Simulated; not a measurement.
# HfH3F: a trial structure relaxed, part 2 of 3

The task: take a trial cell of HfH3F to zero force and stress.

DFT PBE, scalar-relativistic, plane waves, PAW. Earlier steps stand in the parts before.

## 3. Coarse relaxation

Contents of input.yaml:

```yaml
crystal:
  lattice:
    - [2.77407518, -2.73342125, 0.0]
    - [2.77407518, 2.73342125, 0.0]
    - [-0.08707814, 0.0, 3.87820875]
  atoms:
    - { symbol: Hf, position: [0.99600202, 0.99600202, 0.001119] }
    - { symbol: H, position: [0.023648, 0.494243, 0.51860702] }
    - { symbol: H, position: [0.50032502, 0.50032502, 0.99249297] }
    - { symbol: H, position: [0.494243, 0.023648, 0.51860702] }
    - { symbol: F, position: [0.478154, 0.478154, 0.53282499] }
basis:
  ecutwfc: 420
kpoints:
  mp_grid: { grid: [4, 4, 4] }
hamiltonian:
  xc: pbe
scf:
  occupations: { method: gaussian, width: 0.1 }
  lower_state_search: "off"
output:
  forces: true
  stress: true
  eigenvalues: true
relax:
  adjacent_minimum: "off"
  f_tol: 0.04
  max_steps: 70
  cell: { stress_tol: 0.4 }
```

The run is started by

```
dft run input.yaml --threads 1 --pin off --max-ram 2560MiB --backend cpu --events-out ev --progress --plain --runs-dir out
```

The program printed:

```text
Warning: RAYON_NUM_THREADS=1 ignored (pool sized by the plan → 1); use --threads N
Engine: dft, x86_64-unknown-linux-gnu
Pseudopotentials: kind: paw
Pseudopotential: Hf, paw, valence charge 26, recommended cutoff 420 eV (normal), Hf.paw
Pseudopotential: H, paw, valence charge 1, recommended cutoff 420 eV (normal), H.paw
Pseudopotential: F, paw, valence charge 7, recommended cutoff 420 eV (normal), F.paw
Functional definition: PBE
  parameter kappa = 0.804
  parameter beta = 0.06672455060314922
  exchange = pbe_x(kappa = kappa, mu = beta*pi^2/3)
  correlation = pbe_c(beta = beta)
Crystal: 5 atoms, lattice volume = 58.815 Å³
Basis set: ecut = 420 eV, 1171 PW (Γ), exchange–correlation on 54×54×54 points (8 copies of the dense FFT grid, shifted against one another)
Bands: 23, of which v1, the nominal top of the filled ones, is band 18 counted from 1 (17 counted from 0)
Symmetry: 2 space group operations
Space group: Cm (ITA 8), of the structure as read, at distance tolerance 3.9e-5 Å
k-points: 24 of 64 (time reversal used)
Non-local potential: Hf, projectors of the file, l = 0: 3, l = 1: 2, l = 2: 2, l = 3: 3
Non-local potential: H, projectors of the file, l = 0: 2, l = 1: 1
Non-local potential: F, projectors of the file, l = 0: 2, l = 1: 2, l = 2: 1
PAW form: soft (Blöchl's): semilocal exchange-correlation on the pseudo side does not see the compensation charge
PAW one-centre angular grid: Hf, 590 points (default); XC on 64 Gauss nodes
PAW one-centre angular grid: H, 110 points (default); XC on 64 Gauss nodes
PAW one-centre angular grid: F, 110 points (default); XC on 64 Gauss nodes
Initial density: superposition of atomic densities (neutral atoms: chi_scale 0, normalization atom), corrected by the library's trained network
Initial wavefunctions: pseudopotential atomic-orbital guess
Functional: x = pbe(κ = 0.804, μ = 0.2195149727645171), c = pbe(β = 0.06672455060314922)
SCF iter   1: F=—  HF=-16571.125557 eV  |F-HF|=—  |Δ(HF+E_count)|=         —  Δρ=1.12e-2  dr2=1.31e-1  ethr=1.77e-3  ⟨swp⟩=4.0  Hψ=1982  notcnv=0
preconditioner: auto → Kerker (q_TF=auto, 2.514 Å⁻¹)  [metal: Δε(μ)=0.010 eV  Ē_g=11.710 eV  σ=0.100 eV  W_gap=0.05  n_scr=18 (ndim 8)  ℏωp=25.6 eV  f_vac=0.000  D(μ)=5.41/eV (n_scr^D=80)]
SCF iter   2: F=—  HF=-16571.117355 eV  |F-HF|=—  |Δ(HF+E_count)|=   8.20e-3  Δρ=5.85e-3  dr2=4.36e-2  ethr=3.63e-4  ⟨swp⟩=1.0  Hψ=744  notcnv=0
SCF iter   3: F=—  HF=-16571.112434 eV  |F-HF|=—  |Δ(HF+E_count)|=   4.92e-3  Δρ=1.01e-3  dr2=7.13e-4  ethr=1.21e-4  ⟨swp⟩=2.0  Hψ=571  notcnv=0
SCF iter   4: F=—  HF=-16571.112506 eV  |F-HF|=—  |Δ(HF+E_count)|=   7.20e-5  Δρ=3.38e-4  dr2=7.92e-5  ethr=1.98e-6  ⟨swp⟩=2.0  Hψ=822  notcnv=0
SCF iter   5: F=—  HF=-16571.112607 eV  |F-HF|=—  |Δ(HF+E_count)|=   1.01e-4  Δρ=2.58e-4  dr2=3.94e-5  ethr=2.20e-7  ⟨swp⟩=2.0  Hψ=979  notcnv=0
SCF iter   6: F=—  HF=-16571.112545 eV  |F-HF|=—  |Δ(HF+E_count)|=   6.17e-5  Δρ=5.07e-5  dr2=1.80e-6  ethr=1.09e-7  ⟨swp⟩=2.0  Hψ=978  notcnv=0
SCF iter   7: F=—  HF=-16571.112546 eV  |F-HF|=—  |Δ(HF+E_count)|=   3.41e-7  Δρ=1.27e-5  dr2=1.75e-7  ethr=4.99e-9  ⟨swp⟩=2.0  Hψ=976  notcnv=0
SCF iter   8: F=-16571.112546 eV  HF=-16571.112546 eV  |F-HF|=9.27e-9  |Δ(HF+E_count)|=   2.07e-8  Δρ=4.62e-6  dr2=1.28e-8  ethr=2.78e-10  ⟨swp⟩=5.7  Hψ=2038  notcnv=0
SCF 1 converged in 8 iterations: F = -16571.112546 eV  dr2 = 1.28e-8
relax step   1: F+E_penalty+E_count = -16571.11254552 eV  Δ(F+E_penalty+E_count) = +0.000e0 eV  max|allowed force component| = 3.562e-1 eV/Å  Δτ_max = 0.0000 Å  P = -16.909 GPa  Ω = 58.815 Å³  (8 SCF iters, dr2 threshold 1.00e-7 eV, accepted)
[... from here on, the SCF cycles and remarks between the steps are left out ...]
relax step   2: F+E_penalty+E_count = -16571.97064121 eV  Δ(F+E_penalty+E_count) = -8.581e-1 eV  max|allowed force component| = 7.363e-1 eV/Å  Δτ_max = 0.0569 Å  P = -12.019 GPa  Ω = 50.690 Å³  energy of the carried Pulay correction = +1.671e-2 eV  (8 SCF iters, dr2 threshold 5.00e-7 eV, accepted)
relax step   3: F+E_penalty+E_count = -16572.90195579 eV  Δ(F+E_penalty+E_count) = -9.313e-1 eV  max|allowed force component| = 1.824e0 eV/Å  Δτ_max = 0.1736 Å  P = -1.629 GPa  Ω = 43.888 Å³  energy of the carried Pulay correction = +3.275e-2 eV  (8 SCF iters, dr2 threshold 5.00e-7 eV, accepted)
relax step   4: F+E_penalty+E_count = -16573.86950239 eV  Δ(F+E_penalty+E_count) = -9.675e-1 eV  max|allowed force component| = 2.930e0 eV/Å  Δτ_max = 0.1956 Å  P = +6.011 GPa  Ω = 41.493 Å³  energy of the carried Pulay correction = +3.892e-2 eV  (8 SCF iters, dr2 threshold 5.00e-7 eV, accepted)
relax step   5: F+E_penalty+E_count = -16574.90424375 eV  Δ(F+E_penalty+E_count) = -1.035e0 eV  max|allowed force component| = 2.858e0 eV/Å  Δτ_max = 0.1949 Å  P = +3.577 GPa  Ω = 41.386 Å³  energy of the carried Pulay correction = +3.920e-2 eV  (8 SCF iters, dr2 threshold 5.00e-7 eV, accepted)
relax step   6: F+E_penalty+E_count = -16575.88086552 eV  Δ(F+E_penalty+E_count) = -9.766e-1 eV  max|allowed force component| = 2.638e0 eV/Å  Δτ_max = 0.1948 Å  P = -1.151 GPa  Ω = 41.422 Å³  energy of the carried Pulay correction = +3.910e-2 eV  (7 SCF iters, dr2 threshold 5.00e-7 eV, accepted)
relax step   7: F+E_penalty+E_count = -16576.71999389 eV  Δ(F+E_penalty+E_count) = -8.391e-1 eV  max|allowed force component| = 2.115e0 eV/Å  Δτ_max = 0.1949 Å  P = +1.387 GPa  Ω = 40.691 Å³  energy of the carried Pulay correction = +4.105e-2 eV  (8 SCF iters, dr2 threshold 5.00e-7 eV, accepted)
relax step   8: F+E_penalty+E_count = -16577.37073550 eV  Δ(F+E_penalty+E_count) = -6.507e-1 eV  max|allowed force component| = 9.753e-1 eV/Å  Δτ_max = 0.2000 Å  P = +7.353 GPa  Ω = 41.473 Å³  energy of the carried Pulay correction = +3.897e-2 eV  (7 SCF iters, dr2 threshold 5.00e-7 eV, accepted)
relax step   9: F+E_penalty+E_count = -16577.68646688 eV  Δ(F+E_penalty+E_count) = -3.157e-1 eV  max|allowed force component| = 8.947e-1 eV/Å  Δτ_max = 0.1497 Å  P = +8.063 GPa  Ω = 44.002 Å³  energy of the carried Pulay correction = +3.246e-2 eV  (6 SCF iters, dr2 threshold 5.00e-7 eV, accepted)
relax step  10: F+E_penalty+E_count = -16577.96677224 eV  Δ(F+E_penalty+E_count) = -2.803e-1 eV  max|allowed force component| = 4.172e-1 eV/Å  Δτ_max = 0.1077 Å  P = +1.740 GPa  Ω = 48.025 Å³  energy of the carried Pulay correction = +2.275e-2 eV  (7 SCF iters, dr2 threshold 5.00e-7 eV, accepted)
relax step  11: F+E_penalty+E_count = -16578.14555886 eV  Δ(F+E_penalty+E_count) = -1.788e-1 eV  max|allowed force component| = 2.980e-1 eV/Å  Δτ_max = 0.1020 Å  P = +3.301 GPa  Ω = 50.558 Å³  energy of the carried Pulay correction = +1.701e-2 eV  (8 SCF iters, dr2 threshold 5.00e-7 eV, accepted)
relax step  12: F+E_penalty+E_count = -16578.21935197 eV  Δ(F+E_penalty+E_count) = -7.379e-2 eV  max|allowed force component| = 9.504e-2 eV/Å  Δτ_max = 0.1029 Å  P = +2.099 GPa  Ω = 53.186 Å³  energy of the carried Pulay correction = +1.132e-2 eV  (7 SCF iters, dr2 threshold 5.00e-7 eV, accepted)
relax step  13: F+E_penalty+E_count = -16578.25440264 eV  Δ(F+E_penalty+E_count) = -3.505e-2 eV  max|allowed force component| = 3.537e-2 eV/Å  Δτ_max = 0.0888 Å  P = +0.485 GPa  Ω = 55.846 Å³  energy of the carried Pulay correction = +5.831e-3 eV  (7 SCF iters, dr2 threshold 5.00e-7 eV, accepted)
relax step  14: F+E_penalty+E_count = -16578.26700363 eV  Δ(F+E_penalty+E_count) = -1.260e-2 eV  max|allowed force component| = 7.686e-2 eV/Å  Δτ_max = 0.0902 Å  P = +0.597 GPa  Ω = 56.635 Å³  energy of the carried Pulay correction = +4.253e-3 eV  (7 SCF iters, dr2 threshold 5.00e-7 eV, accepted)
relax step  15: F+E_penalty+E_count = -16578.26717598 eV  Δ(F+E_penalty+E_count) = -1.724e-4 eV  max|allowed force component| = 4.045e-2 eV/Å  Δτ_max = 0.0076 Å  P = -0.091 GPa  Ω = 57.191 Å³  energy of the carried Pulay correction = +3.153e-3 eV  (5 SCF iters, dr2 threshold 5.00e-7 eV, accepted)
relax step  16: F+E_penalty+E_count = -16578.26749773 eV  Δ(F+E_penalty+E_count) = -3.218e-4 eV  max|allowed force component| = 1.077e-2 eV/Å  Δτ_max = 0.0240 Å  P = -0.024 GPa  Ω = 57.200 Å³  energy of the carried Pulay correction = +3.134e-3 eV  (6 SCF iters, dr2 threshold 1.02e-7 eV, accepted)
relax step  17: F+E_penalty+E_count = -16578.26992372 eV  Δ(F+E_penalty+E_count) = -2.426e-3 eV  max|allowed force component| = 1.201e-1 eV/Å  Δτ_max = 0.1961 Å  P = +0.371 GPa  Ω = 57.149 Å³  energy of the carried Pulay correction = +3.236e-3 eV  (9 SCF iters, accepted)
relax step  18: F+E_penalty+E_count = -16578.27805437 eV  Δ(F+E_penalty+E_count) = -8.131e-3 eV  max|allowed force component| = 1.862e-1 eV/Å  Δτ_max = 0.1931 Å  P = +0.747 GPa  Ω = 56.326 Å³  energy of the carried Pulay correction = +4.869e-3 eV  (7 SCF iters, dr2 threshold 5.00e-7 eV, accepted)
relax step  19: F+E_penalty+E_count = -16578.28581016 eV  Δ(F+E_penalty+E_count) = -7.756e-3 eV  max|allowed force component| = 1.906e-1 eV/Å  Δτ_max = 0.1902 Å  P = +0.230 GPa  Ω = 55.027 Å³  energy of the carried Pulay correction = +7.494e-3 eV  (7 SCF iters, dr2 threshold 5.00e-7 eV, accepted)
relax step  20: F+E_penalty+E_count = -16578.32332644 eV  Δ(F+E_penalty+E_count) = -3.752e-2 eV  max|allowed force component| = 2.379e-1 eV/Å  Δτ_max = 0.1959 Å  P = +0.288 GPa  Ω = 53.914 Å³  energy of the carried Pulay correction = +9.794e-3 eV  (7 SCF iters, dr2 threshold 5.00e-7 eV, accepted)
relax step  21: F+E_penalty+E_count = -16578.36182389 eV  Δ(F+E_penalty+E_count) = -3.850e-2 eV  max|allowed force component| = 1.923e-1 eV/Å  Δτ_max = 0.1987 Å  P = +0.101 GPa  Ω = 51.774 Å³  energy of the carried Pulay correction = +1.434e-2 eV  (7 SCF iters, dr2 threshold 5.00e-7 eV, accepted)
relax step  22: F+E_penalty+E_count = -16578.41262985 eV  Δ(F+E_penalty+E_count) = -5.081e-2 eV  max|allowed force component| = 3.099e-1 eV/Å  Δτ_max = 0.2000 Å  P = +0.425 GPa  Ω = 49.085 Å³  energy of the carried Pulay correction = +2.031e-2 eV  (7 SCF iters, dr2 threshold 5.00e-7 eV, accepted)
relax step  23: F+E_penalty+E_count = -16578.45546925 eV  Δ(F+E_penalty+E_count) = -4.284e-2 eV  max|allowed force component| = 4.816e-1 eV/Å  Δτ_max = 0.1940 Å  P = +0.622 GPa  Ω = 46.869 Å³  energy of the carried Pulay correction = +2.547e-2 eV  (7 SCF iters, dr2 threshold 5.00e-7 eV, accepted)
relax step  24: F+E_penalty+E_count = -16578.50503350 eV  Δ(F+E_penalty+E_count) = -4.956e-2 eV  max|allowed force component| = 4.561e-1 eV/Å  Δτ_max = 0.1902 Å  P = -1.511 GPa  Ω = 44.170 Å³  energy of the carried Pulay correction = +3.204e-2 eV  (7 SCF iters, dr2 threshold 5.00e-7 eV, accepted)
relax step  25: F+E_penalty+E_count = -16578.56766023 eV  Δ(F+E_penalty+E_count) = -6.263e-2 eV  max|allowed force component| = 1.229e-1 eV/Å  Δτ_max = 0.0766 Å  P = +0.574 GPa  Ω = 41.414 Å³  energy of the carried Pulay correction = +3.913e-2 eV  (7 SCF iters, dr2 threshold 5.00e-7 eV, accepted)
relax step  26: F+E_penalty+E_count = -16578.53452843 eV  Δ(F+E_penalty+E_count) = +3.313e-2 eV  max|allowed force component| = 5.000e-1 eV/Å  Δτ_max = 0.1937 Å  P = -0.535 GPa  Ω = 41.432 Å³  energy of the carried Pulay correction = +3.908e-2 eV  (7 SCF iters, dr2 threshold 5.00e-7 eV, rejected (line search))
relax step  27: F+E_penalty+E_count = -16578.57647458 eV  Δ(F+E_penalty+E_count) = -8.814e-3 eV  max|allowed force component| = 6.550e-2 eV/Å  Δτ_max = 0.0673 Å  P = +0.726 GPa  Ω = 40.274 Å³  energy of the carried Pulay correction = +4.217e-2 eV  (8 SCF iters, accepted)
relax step  28: F+E_penalty+E_count = -16578.57670504 eV  Δ(F+E_penalty+E_count) = -2.305e-4 eV  max|allowed force component| = 2.503e-2 eV/Å  Δτ_max = 0.0251 Å  P = -0.914 GPa  Ω = 40.868 Å³  energy of the carried Pulay correction = +4.057e-2 eV  (6 SCF iters, dr2 threshold 5.00e-7 eV, accepted)
relax step  29: F+E_penalty+E_count = -16578.57844865 eV  Δ(F+E_penalty+E_count) = -1.744e-3 eV  max|allowed force component| = 7.017e-3 eV/Å  Δτ_max = 0.0058 Å  P = +0.022 GPa  Ω = 40.696 Å³  energy of the carried Pulay correction = +4.103e-2 eV  (6 SCF iters, dr2 threshold 5.00e-7 eV, accepted)
relax step  30: F+E_penalty+E_count = -16578.61412817 eV  Δ(F+E_penalty+E_count) = -3.568e-2 eV  max|allowed force component| = 1.255e-2 eV/Å  Δτ_max = 0.0000 Å  P = +1.036 GPa  Ω = 40.696 Å³  stress off target by 3.35e0 GPa  SCF on the basis re-selected at this cell (its energy is not comparable with the rows above)  (6 SCF iters)
relax step  31: F+E_penalty+E_count = -16578.62050229 eV  Δ(F+E_penalty+E_count) = -6.374e-3 eV  max|allowed force component| = 4.026e-3 eV/Å  Δτ_max = 0.0182 Å  P = +0.103 GPa  Ω = 40.810 Å³  energy of the carried Pulay correction = -4.544e-4 eV  (6 SCF iters, dr2 threshold 5.00e-7 eV, accepted)
relax step  32: F+E_penalty+E_count = -16578.62108280 eV  Δ(F+E_penalty+E_count) = -5.805e-4 eV  max|allowed force component| = 4.782e-3 eV/Å  Δτ_max = 0.0000 Å  P = +0.127 GPa  Ω = 40.810 Å³  stress off target by 2.79e-1 GPa  SCF on the basis re-selected at this cell (its energy is not comparable with the rows above)  (6 SCF iters)
basis re-selected at this cell: Δ(F+E_penalty+E_count) = -5.805e-4 eV, ΔP = +0.023 GPa vs the last step (what re-selecting the basis moved, of the pressure what is left beyond the Pulay correction that the steps carried, after the strain that the cell walked since its last selection, with what the two solves' SCF thresholds leave and, on support functions, any second-order correction that the steps lacked; it is no measure of the basis error at this ecutwfc). This SCF's stress stands 2.79e-1 GPa from its target on what of the cell is left free (relax.cell.stress_tol is 4.00e-1 GPa) and its largest allowed force component is 4.78e-3 eV/Å (relax.f_tol is 4.00e-2 eV/Å): within both
SCF converged after 6 iterations
Free energy (F): -16578.621083 eV
Harris-Foulkes:  -16578.621083 eV  (|F-HF|=7.28e-12)
Internal energy: -16578.621083 eV  (E = F + TS)
E sigma→0 (E₀):  -16578.621083 eV
Fermi energy:    12.749247 eV
--- Per-component energies (eV) ---
  E_band       = -154.797520
  E_kinetic    = 667.498558
  E_local      = -6606.504665  (includes V_loc(G=0)·N_el)
  E_nonlocal   = -1166.662889
  E_hartree    = 2996.505203
  E_xc         = -405.885787
  E_vxc        = -402.344227  (∫ρ·V_xc dr)
  E_paw        = -7127.521981  (= ΣΔE_a)
  E_vpaw       = 1360.206985  (= ΣTr[D̂ρ^β])
  E_aug_tail   = -0.001699  (compensation charges beyond the density's cutoff)
  E_ewald      = -4936.047822
  E_smearing   = -0.000000  (= −TS)
  E_closure    = 0.000000  (closes the sum)
  Σ components = -16578.621083   (vs F -16578.621083, Δ=0.00e0)
--- Forces (eV/Å), atoms counted from 1 ---
  atom   1  Hf    -0.00478207     0.00000000     0.00051710
  atom   2  H      0.00058431     0.00061745     0.00000504
  atom   3  H      0.00207306     0.00000000    -0.00300738
  atom   4  H      0.00058431    -0.00061745     0.00000504
  atom   5  F      0.00153806     0.00000000     0.00247990
  max |Σ_I F_I| component: 2.34e-6 eV/Å
--- Stress (GPa, compression-positive) ---
        0.149392       0.000000      -0.107366
        0.000000       0.041406       0.000000
       -0.107366       0.000000       0.189465
  P = ⅓ Tr σ = 0.1268 GPa (1.268 kbar)
--- Band table (eV; the first three rows and the last of 24) ---
  k-point 0: bands = ["-50.2724", "-19.0820", "-18.8019", "-18.7190", "-12.5032", "-0.3105", "-0.2759", "-0.2572", "-0.2001", "-0.1905", "-0.1219", "-0.0954", "4.6618", "5.4121", "5.4187", "5.6224", "10.5474", "11.6546", "14.4793", "14.6554", "16.4516", "16.8850", "18.3003"]
  k-point 1: bands = ["-50.2638", "-19.0840", "-19.0043", "-18.7439", "-12.3864", "-0.2963", "-0.2836", "-0.2551", "-0.2137", "-0.1834", "-0.1108", "-0.0965", "4.1735", "5.6139", "5.6430", "7.3490", "9.5113", "11.0008", "14.4138", "14.6609", "16.1916", "18.0487", "19.2855"]
  k-point 2: bands = ["-50.2550", "-19.2387", "-19.0860", "-18.7143", "-12.3145", "-0.2909", "-0.2819", "-0.2596", "-0.2256", "-0.1750", "-0.0983", "-0.0930", "4.7873", "5.6631", "5.8401", "8.0591", "9.0214", "9.8494", "14.7800", "15.1402", "16.6307", "18.0329", "19.0729"]
  k-point 23: bands = ["-50.2550", "-19.2386", "-19.0863", "-18.7147", "-12.3144", "-0.2909", "-0.2819", "-0.2596", "-0.2255", "-0.1750", "-0.0983", "-0.0930", "4.7910", "5.6601", "5.8384", "8.0569", "9.0217", "9.8549", "14.7786", "15.1486", "16.6318", "18.0295", "19.0842"]
--- Relaxed structure (30 steps of the walk, 29 accepted, 2 SCFs on fresh bases) ---
  F+E_penalty+E_count = -16578.62108280 eV   max|allowed force component| = 4.782e-3 eV/Å   (the final SCF, on the basis selected at the relaxed cell)
  cell:  # Å, volume = 40.8100 Å³
    - [2.8340577126287005, -2.573038897669201, -0.7207128151845239]
    - [2.8340577126287005, 2.573038897669201, -0.7207128151845239]
    - [-1.0965309239939616, 0.0, 3.077067641979279]
  atoms:
    - { symbol: Hf, position: [0.9862389847984063, 0.9862389847984063, 0.10037344193998254] }
    - { symbol: H, position: [-0.014780104743260004, 0.6274619993861219, 0.42054131426861996] }
    - { symbol: H, position: [0.6161021557356727, 0.6161021557356727, 0.7309742055433295] }
    - { symbol: H, position: [0.6274619993861219, -0.014780104743260004, 0.42054131426861996] }
    - { symbol: F, position: [0.2773490048230596, 0.2773490048230596, 0.8912207239794487] }
```

Run time: 2.2 min. Hardware: 1 thread of Intel Xeon Platinum 8259CL at 2.50GHz (Skylake/Cascade Lake), shared host; peak memory 0.41 GiB.

Relaxation path:

```csv
step,E - E(step 1) (eV/cell),largest force component (eV/Å),pressure (GPa),volume (Å³)
1,0.0000,0.3562,-16.91,58.81
2,-0.8581,0.7363,-12.02,50.69
3,-1.7894,1.8239,-1.63,43.89
4,-2.7570,2.9300,6.01,41.49
5,-3.7917,2.8581,3.58,41.39
6,-4.7683,2.6382,-1.15,41.42
7,-5.6074,2.1148,1.39,40.69
8,-6.2582,0.9753,7.35,41.47
9,-6.5739,0.8947,8.06,44.00
10,-6.8542,0.4172,1.74,48.03
11,-7.0330,0.2980,3.30,50.56
12,-7.1068,0.0950,2.10,53.19
13,-7.1419,0.0354,0.48,55.85
14,-7.1545,0.0769,0.60,56.64
15,-7.1546,0.0405,-0.09,57.19
16,-7.1550,0.0108,-0.02,57.20
17,-7.1574,0.1201,0.37,57.15
18,-7.1655,0.1862,0.75,56.33
19,-7.1733,0.1906,0.23,55.03
20,-7.2108,0.2379,0.29,53.91
21,-7.2493,0.1923,0.10,51.77
22,-7.3001,0.3099,0.42,49.09
23,-7.3429,0.4816,0.62,46.87
24,-7.3925,0.4561,-1.51,44.17
25,-7.4551,0.1229,0.57,41.41
26,-7.4220,0.5000,-0.54,41.43
27,-7.4639,0.0655,0.73,40.27
28,-7.4642,0.0250,-0.91,40.87
29,-7.4659,0.0070,0.02,40.70
30,-7.5016,0.0126,1.04,40.70
31,-7.5080,0.0040,0.10,40.81
32,-7.5085,0.0048,0.13,40.81
```

Step 1 is the start. Steps 30, 32 each repeat the geometry before them on a plane-wave basis chosen anew, so the energy can jump there without any move. Step 26 was tried and not accepted.

Lengths and angles in the start's conventional setting:

|  | before | after | change |
| --- | --- | --- | --- |
| a (Å) | 5.548 | 5.849 | +5.4 % |
| b (Å) | 5.467 | 5.146 | -5.9 % |
| c (Å) | 3.879 | 3.267 | -15.8 % |
| β (°) | 91.29 | 123.88 | +35.7 % |
| volume (Å³/atom) | 11.76 | 8.16 | -30.6 % |
| shortest distance (Å) | 1.770 | 1.797 | +1.5 % |
| space group (0.01 Å) | Cm | Imm2 | changed |

Forces and stress were held to the start's 2 operations: a distortion of lower symmetry was not tested.

## 4. Coarse relaxation, continued

The end of the coarse run is made exact in the group found at a tolerance of 0.06 Å and reduced to its primitive cell.

Contents of input.yaml:

```yaml
crystal:
  lattice:
    - [-1.6333038098, 2.5730388977, 2.427689727]
    - [1.6333038098, -2.5730388977, 2.427689727]
    - [1.6333038098, 2.5730388977, -2.427689727]
  atoms:
    - { symbol: Hf, position: [0.3996265581, 0.8996265581, 0.5] }
    - { symbol: H, position: [0.7584035435, 0.5795245955, 0.1788789479] }
    - { symbol: H, position: [0.7697633871, 0.2697633871, 0.5] }
    - { symbol: H, position: [0.4006456476, 0.5795245955, 0.8211210521] }
    - { symbol: F, position: [0.108516538, 0.108516538, 0.0] }
basis:
  ecutwfc: 420
kpoints:
  mp_grid: { grid: [6, 6, 6] }
hamiltonian:
  xc: pbe
scf:
  occupations: { method: gaussian, width: 0.1 }
  lower_state_search: "off"
output:
  forces: true
  stress: true
  eigenvalues: true
relax:
  adjacent_minimum: "off"
  f_tol: 0.04
  max_steps: 70
  cell: { stress_tol: 0.4 }
```

The run is started by

```
dft run input.yaml --threads 1 --pin off --max-ram 2560MiB --backend cpu --events-out ev --progress --plain --runs-dir out
```

The program printed (excerpt; [...] marks lines left out):

```text
[...]
relax step   2: F+E_penalty+E_count = -16578.62298461 eV  Δ(F+E_penalty+E_count) = -1.760e-8 eV  max|allowed force component| = 2.213e-3 eV/Å  Δτ_max = 0.0000 Å  P = +0.115 GPa  Ω = 40.810 Å³  stress off target by 2.90e-1 GPa  SCF on the basis re-selected at this cell (its energy is not [...]
SCF converged after 7 iterations
Free energy (F): -16578.622985 eV
[...]
E sigma→0 (E₀):  -16578.622985 eV
[...]
    - [1.6333038098, 2.5730388977, -2.427689727]
  atoms:
    - { symbol: Hf, position: [0.3996265580999999, 0.8996265581, 0.4999999999999999] }
    - { symbol: H, position: [0.75840354345, 0.579524595525, 0.17887894792500003] }
    - { symbol: H, position: [0.7697633871, 0.2697633870999999, 0.49999999999999994] }
    - { symbol: H, position: [0.4006456476000001, 0.5795245955250001, 0.8211210520750001] }
    - { symbol: F, position: [0.10851653799999997, 0.10851653799999994, 2.2903213179096874e-18] }
```

Run time: 9.9 s. Hardware: 1 thread of Intel Xeon Platinum 8259CL at 2.50GHz (Skylake/Cascade Lake), shared host; peak memory 0.43 GiB.

(Continued in part 3 of 3.)
